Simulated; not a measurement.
**InAs (P6_3mc): from the listed cell to zero pressure**

Where does the pressure of InAs (P6_3mc) vanish?

Method: DFT PBEsol, scalar-relativistic, plane waves, PAW.

**1. The structure to begin with**

It takes space group P6_3mc (No. 186, hexagonal). The conventional cell has a = 4.311 Å, b = 4.311 Å, c = 7.089 Å, α = 90.00°, β = 90.00°, γ = 120.00°. Around In (site symmetry 3m) lie 4 As at 2.64 to 2.65 Å. Around As (site symmetry 3m) lie 4 In at 2.64 to 2.65 Å.

Coordinates:

```
In As
1.0
     4.31140    0.00000    0.00000
    -2.15570    3.73378    0.00000
     0.00000    0.00000    7.08879
In As
2 2
Direct
  0.66667 0.33333 0.50059
  0.33333 0.66667 0.00059
  0.66667 0.33333 0.87491
  0.33333 0.66667 0.37491
```

**2. First run, at the start cell**

input.yaml reads:

```yaml
crystal:
  lattice:
    - [4.3113997005, 0.0, 0.0]
    - [-2.1556998503, 3.7337816665, 0.0]
    - [0.0, 0.0, 7.08878558]
  atoms:
    - { symbol: In, position: [0.66666667, 0.33333333, 0.50058814] }
    - { symbol: In, position: [0.33333333, 0.66666667, 0.00058814] }
    - { symbol: As, position: [0.66666667, 0.33333333, 0.87491186] }
    - { symbol: As, position: [0.33333333, 0.66666667, 0.37491186] }
basis:
  ecutwfc: 420
  ecutrho_ratio: 4
kpoints:
  mp_grid: { grid: [10, 10, 6] }
hamiltonian:
  xc: pbesol
scf:
  occupations: { method: gaussian, width: 0.05 }
output:
  forces: true
  stress: true
  eigenvalues: true
relax:
  f_tol: 0.01
  max_steps: 60
  cell: { stress_tol: 0.04 }
```

Run with:

```bash
dft run input.yaml --threads 2 --pin off --max-ram 5120MiB --backend cpu --events-out ev --progress --plain --runs-dir out
```

Standard output, shortened:

```text
Warning: RAYON_NUM_THREADS=2 ignored (pool sized by the plan → 2); use --threads N
[...]
Pseudopotentials: kind: paw
Pseudopotential: In, paw, valence charge 13, recommended cutoff 420 eV (normal), In.paw
Pseudopotential: As, paw, valence charge 15, recommended cutoff 420 eV (normal), As.paw
Functional definition: PBEsol
[...]
Crystal: 4 atoms, lattice volume = 114.114 Å³
Basis set: ecut = 420 eV, 2237 PW (Γ), exchange–correlation on 60×60×96 points (8 copies of the dense FFT grid, shifted against one another)
Bands: 34, of which v1, the nominal top of the filled ones, is band 28 counted from 1 (27 counted from 0)
Symmetry: 12 space group operations
Space group: P63mc (ITA 186), of the structure as read, at distance tolerance 4.9e-5 Å
k-points: 56 of 600 (time reversal used)
[...]
SCF iter   1: F=—  HF=-20677.635810 eV  |F-HF|=—  |Δ(HF+E_count)|=         —  Δρ=4.21e-3  dr2=3.36e-2  ethr=1.77e-3  ⟨swp⟩=6.5  Hψ=7819  notcnv=0
[...]
relax step   1: F+E_penalty+E_count = -20677.62195246 eV  Δ(F+E_penalty+E_count) = +0.000e0 eV  max|allowed force component| = 2.757e-3 eV/Å  Δτ_max = 0.0000 Å  P = -0.665 GPa  Ω = 114.114 Å³  (8 SCF iters, dr2 threshold 1.00e-7 eV, accepted)
[...]
SCF converged after 6 iterations
Free energy (F): -20677.624889 eV
[...]
E sigma→0 (E₀):  -20677.624836 eV
Entropy (-TS):   -0.000105 eV (-0.026 meV/atom)
Fermi energy:    7.504256 eV
[...]
--- Forces (eV/Å), atoms counted from 1 ---
  atom   1  In     0.00000000     0.00000000    -0.00035293
  atom   2  In     0.00000000    -0.00000000    -0.00035293
  atom   3  As     0.00000000     0.00000000     0.00035300
  atom   4  As    -0.00000000    -0.00000000     0.00035300
[...]
--- Stress (GPa, compression-positive) ---
       -0.006329      -0.000000      -0.000000
       -0.000000      -0.006329       0.000000
       -0.000000       0.000000      -0.010914
  P = ⅓ Tr σ = -0.0079 GPa (-0.079 kbar)
--- Band table (eV; the first three rows and the last of 56) ---
[...]
--- Relaxed structure (3 steps of the walk, 3 accepted, 1 SCFs on fresh bases) ---
  F+E_penalty+E_count = -20677.62488871 eV   max|allowed force component| = 3.530e-4 eV/Å   (the final SCF, on the basis selected at the relaxed cell)
  cell:  # Å, volume = 112.7332 Å³
    - [4.294632449805664, 2.875521965537205e-11, -6.776281737365915e-34]
    - [-2.1473162249277347, 3.7192608014343254, -4.642345200769711e-34]
    - [-1.1141534444105558e-33, -1.524631029193392e-33, 7.057798097790965]
  atoms:
    - { symbol: In, position: [0.6666666666666667, 0.33333333333333326, 0.5005541629437146] }
    - { symbol: In, position: [0.3333333333333333, 0.6666666666666665, 0.000554162943714665] }
    - { symbol: As, position: [0.6666666666666667, 0.33333333333333326, 0.8749458370562853] }
    - { symbol: As, position: [0.3333333333333333, 0.6666666666666665, 0.37494583705628526] }
```

It took 50 s on 2 threads of Arm Neoverse V1, shared host; peak memory 0.47 GiB.

Relaxation path:

```tsv
step	energy from step 1 (meV/atom)	largest force component (eV/Å)	pressure (GPa)	volume (Å³/atom)
1	0.0	0.003	-0.66	28.529
2	-0.6	0.003	0.34	28.010
3	-0.8	0.000	-0.01	28.183
4	-0.7	0.000	-0.01	28.183
```

Step 1 is the start. Step 4 repeats the geometry before it on a plane-wave basis chosen anew for the final cell, which shifts the energy by +0.1 meV/atom. The run keeps the 12 symmetry operations that it found, so it can't reach a distortion that breaks them.

Result: volume 28.183 Å³/atom, pressure -0.01 GPa, metallic.

**3. Outcome**

```
         quantity                                                                       value
           volume                                                              28.183 Å³/atom
         pressure                                                                   -0.01 GPa
conventional cell  a = 4.295 Å, b = 4.295 Å, c = 7.058 Å, α = 90.00°, β = 90.00°, γ = 120.00°
  gap on the mesh                                                                none (metal)
```

**Reading.** The volume went from 28.53 to 28.18 Å³/atom (-1.2 %), where 0.01 GPa is left.

Real InAs has a narrow gap, which semilocal functionals close or nearly close; near the undistorted cell a metallic reading is the functional's, not the solid's.
